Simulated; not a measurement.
# The first electron to leave Cm¹²⁺

Aim: remove one electron from each of the outer sub-shells of Cm¹²⁺ ([Hg] 5f(5/2: 2, 7/2: 0) 6p(1/2: 2, 3/2: 0)) in turn, let the ion relax, and find the cheapest removal. The parent's configuration is the lowest that an earlier search found at this level.

Program: a radial shooting solver on a logarithmic mesh, Libxc functionals. Level of theory: Dirac Kohn-Sham, PBE, spin-unpolarised, spherical densities, finite nucleus. These are calculated values, not measurements, unless marked.

7 further runs of the same task are left out: 7 set aside as unsound or not needed.

## Step 1: The atom as given

| Property | Result |
| --- | --- |
| element | curium (Z = 96) |
| charge | +12 |
| electrons | 84 |
| configuration | [Hg] 5f(5/2: 2, 7/2: 0) 6p(1/2: 2, 3/2: 0) |
| nuclear rms radius | 5.8153 fm |

In the logs a row gives level, spin channel, occupation and eigenvalue; Etot, Ekin, Encl (electron-nucleus), Eh (Hartree) and Exc are energies, all in hartree; err is the last residual, it the number of iterations.

A shell typed twice in an input gives the lower j, then the higher j.

## Step 2: The parent, Cm¹²⁺

From an earlier run at this level the parent has E = -31302.470788 hartree and these outer levels (eV):

```tsv
level	occupation	energy (eV)
5p3/2	4	-423.51
5d3/2	4	-319.38
5d5/2	6	-307.64
6s1/2	2	-227.80
6p1/2	2	-202.40
5f5/2	2	-189.54
5f7/2	0	-187.37
6p3/2	0	-182.41
```

## Step 3: Remove 5f5/2: [Hg] 5f(5/2: 1, 7/2: 0) 6p(1/2: 2, 3/2: 0)

Settings of this run:

```text
Z 96
configuration [Hg] 5f1 5f0 6p2 6p0
relativity Dirac
functional pbe,pbe
spin unpolarised
j_filling energy
nucleus finite rms 5.8153 fm
c 137.035999084
```

Standard output:

```text
1s1/2   1   2.0000       -4725.59739634
2s1/2   1   2.0000        -904.10723684
2p1/2   1   2.0000        -874.49002363
2p3/2   1   4.0000        -700.34659445
3s1/2   1   2.0000        -237.77267088
3p1/2   1   2.0000        -224.01890482
3p3/2   1   4.0000        -183.44229816
3d3/2   1   4.0000        -161.56976940
3d5/2   1   6.0000        -153.54167007
4s1/2   1   2.0000         -68.35403848
4p1/2   1   2.0000         -62.02392150
4p3/2   1   4.0000         -51.19638954
4d3/2   1   4.0000         -41.11092151
4d5/2   1   6.0000         -39.14647901
4f5/2   1   6.0000         -25.88173702
4f7/2   1   8.0000         -25.34963428
5s1/2   1   2.0000         -21.83743275
5p1/2   1   2.0000         -19.26702274
5p3/2   1   4.0000         -16.48761553
5d3/2   1   4.0000         -12.64114975
5d5/2   1   6.0000         -12.20209238
5f5/2   1   1.0000          -7.80472129
5f7/2   1   0.0000          -7.72080186
6s1/2   1   2.0000          -9.11773356
6p1/2   1   2.0000          -8.15955791
6p3/2   1   0.0000          -7.38319345
Etot -31295.08796422518
Ekin 39221.03928500503
Encl -80887.37479116638
Eh 10880.49871174921
Exc -509.251169813033
err 1.8122838265456987e-09
it 15
```

E − E(parent) = 200.90 eV.

## Step 4: Remove 6p1/2: [Hg] 5f(5/2: 2, 7/2: 0) 6p(1/2: 1, 3/2: 0)

Input: that of step 3 with these lines changed.

```diff
@@ -1,3 +1,3 @@
 Z 96
-configuration [Hg] 5f1 5f0 6p2 6p0
+configuration [Hg] 5f2 5f0 6p1 6p0
 relativity Dirac
```

Standard output:

```text
1s1/2   1   2.0000       -4725.46317402
2s1/2   1   2.0000        -903.92985215
2p1/2   1   2.0000        -874.32120930
2p3/2   1   4.0000        -700.16855516
3s1/2   1   2.0000        -237.56304003
3p1/2   1   2.0000        -223.81106771
3p3/2   1   4.0000        -183.23257671
3d3/2   1   4.0000        -161.36107384
3d5/2   1   6.0000        -153.33192812
4s1/2   1   2.0000         -68.15563891
4p1/2   1   2.0000         -61.82551226
4p3/2   1   4.0000         -51.00055765
4d3/2   1   4.0000         -40.91436656
4d5/2   1   6.0000         -38.95052325
4f5/2   1   6.0000         -25.68157953
4f7/2   1   8.0000         -25.14990977
5s1/2   1   2.0000         -21.66181262
5p1/2   1   2.0000         -19.09472263
5p3/2   1   4.0000         -16.32785081
5d3/2   1   4.0000         -12.49199147
5d5/2   1   6.0000         -12.05703283
5f5/2   1   2.0000          -7.68448047
5f7/2   1   0.0000          -7.60244557
6s1/2   1   2.0000          -9.03533844
6p1/2   1   1.0000          -8.08444174
6p3/2   1   0.0000          -7.31949296
Etot -31294.710446616944
Ekin 39217.59717165658
Encl -80898.35263996548
Eh 10895.644722268635
Exc -509.59970057667164
err 2.0360774438460756e-09
it 15
```

E − E(parent) = 211.17 eV.

## Step 5: Remove 6s1/2: [Xe] 4f14 5d10 5f(5/2: 2, 7/2: 0) 6s1 6p(1/2: 2, 3/2: 0)

Input: that of step 4 with these lines changed.

```diff
@@ -1,3 +1,3 @@
 Z 96
-configuration [Hg] 5f2 5f0 6p1 6p0
+configuration [Xe] 4f14 5d10 5f2 5f0 6s1 6p2 6p0
 relativity Dirac
```

Standard output:

```text
1s1/2   1   2.0000       -4725.48909627
2s1/2   1   2.0000        -903.95974366
2p1/2   1   2.0000        -874.34983813
2p3/2   1   4.0000        -700.19822745
3s1/2   1   2.0000        -237.59548636
3p1/2   1   2.0000        -223.84327787
3p3/2   1   4.0000        -183.26509696
3d3/2   1   4.0000        -161.39355317
3d5/2   1   6.0000        -153.36451263
4s1/2   1   2.0000         -68.18884734
4p1/2   1   2.0000         -61.85868220
4p3/2   1   4.0000         -51.03363411
4d3/2   1   4.0000         -40.94748721
4d5/2   1   6.0000         -38.98361588
4f5/2   1   6.0000         -25.71481196
4f7/2   1   8.0000         -25.18313018
5s1/2   1   2.0000         -21.69330782
5p1/2   1   2.0000         -19.12590596
5p3/2   1   4.0000         -16.35787434
5d3/2   1   4.0000         -12.52063482
5d5/2   1   6.0000         -12.08517444
5f5/2   1   2.0000          -7.70889305
5f7/2   1   0.0000          -7.62658750
6s1/2   1   1.0000          -9.05370082
6p1/2   1   2.0000          -8.10161188
6p3/2   1   0.0000          -7.33477739
Etot -31293.758951940086
Ekin 39216.20561879873
Encl -80893.4890242813
Eh 10893.058194184136
Exc -509.533740641658
err 1.941836058879011e-09
it 15
```

E − E(parent) = 237.06 eV.

## Step 6: Remove 5d5/2: [Xe] 4f14 5d(3/2: 4, 5/2: 5) 5f(5/2: 2, 7/2: 0) 6s2 6p(1/2: 2, 3/2: 0)

Settings of this run:

```text
Z 96
configuration [Xe] 4f14 5d4 5d5 5f2 5f0 6s2 6p2 6p0
relativity Dirac
functional pbe,pbe
spin unpolarised
j_filling energy
nucleus finite rms 5.8153 fm
c 137.035999084
```

Standard output:

```text
1s1/2   1   2.0000       -4725.79298934
2s1/2   1   2.0000        -904.29248750
2p1/2   1   2.0000        -874.68070534
2p3/2   1   4.0000        -700.53182831
3s1/2   1   2.0000        -237.90993758
3p1/2   1   2.0000        -224.15920978
3p3/2   1   4.0000        -183.57798162
3d3/2   1   4.0000        -161.71243197
3d5/2   1   6.0000        -153.68214378
4s1/2   1   2.0000         -68.48251870
4p1/2   1   2.0000         -62.15274507
4p3/2   1   4.0000         -51.32351737
4d3/2   1   4.0000         -41.23851802
4d5/2   1   6.0000         -39.27334333
4f5/2   1   6.0000         -26.00506154
4f7/2   1   8.0000         -25.47270949
5s1/2   1   2.0000         -21.93367238
5p1/2   1   2.0000         -19.36055010
5p3/2   1   4.0000         -16.57045386
5d3/2   1   4.0000         -12.71655652
5d5/2   1   5.0000         -12.27455802
5f5/2   1   2.0000          -7.86082111
5f7/2   1   0.0000          -7.77573519
6s1/2   1   2.0000          -9.15278967
6p1/2   1   2.0000          -8.19098663
6p3/2   1   0.0000          -7.40900157
Etot -31290.682365308247
Ekin 39216.899521185835
Encl -80868.97454385826
Eh 10870.371543275422
Exc -508.97888591124143
err 2.0689040636737925e-09
it 15
```

E − E(parent) = 320.78 eV.

## Step 7: Results

```tsv
case	final configuration	Δ-SCF (eV)	−ε of the level emptied (eV)
remove 5f5/2	[Hg] 5f(5/2: 1, 7/2: 0) 6p(1/2: 2, 3/2: 0)	200.90	189.54
remove 6p1/2	[Hg] 5f(5/2: 2, 7/2: 0) 6p(1/2: 1, 3/2: 0)	211.17	202.40
remove 6s1/2	[Xe] 4f14 5d10 5f(5/2: 2, 7/2: 0) 6s1 6p(1/2: 2, 3/2: 0)	237.06	227.80
remove 5d5/2	[Xe] 4f14 5d(3/2: 4, 5/2: 5) 5f(5/2: 2, 7/2: 0) 6s2 6p(1/2: 2, 3/2: 0)	320.78	307.64
```

In words: The 5f5/2 electron leaves first, at 200.90 eV; the next cheapest, 6p1/2, costs 211.17 eV. 5f5/2 is also the highest occupied level of the parent. NIST lists 213 eV (theoretical), between the same two configurations. Spin polarisation and multiplet splitting are left out, so open shells lie too high by an amount that depends on their filling.

Cost: 5 timed runs behind this needed 0.16 to 0.17 s of wall time each (median 0.17 s), on one thread (processor not recorded).
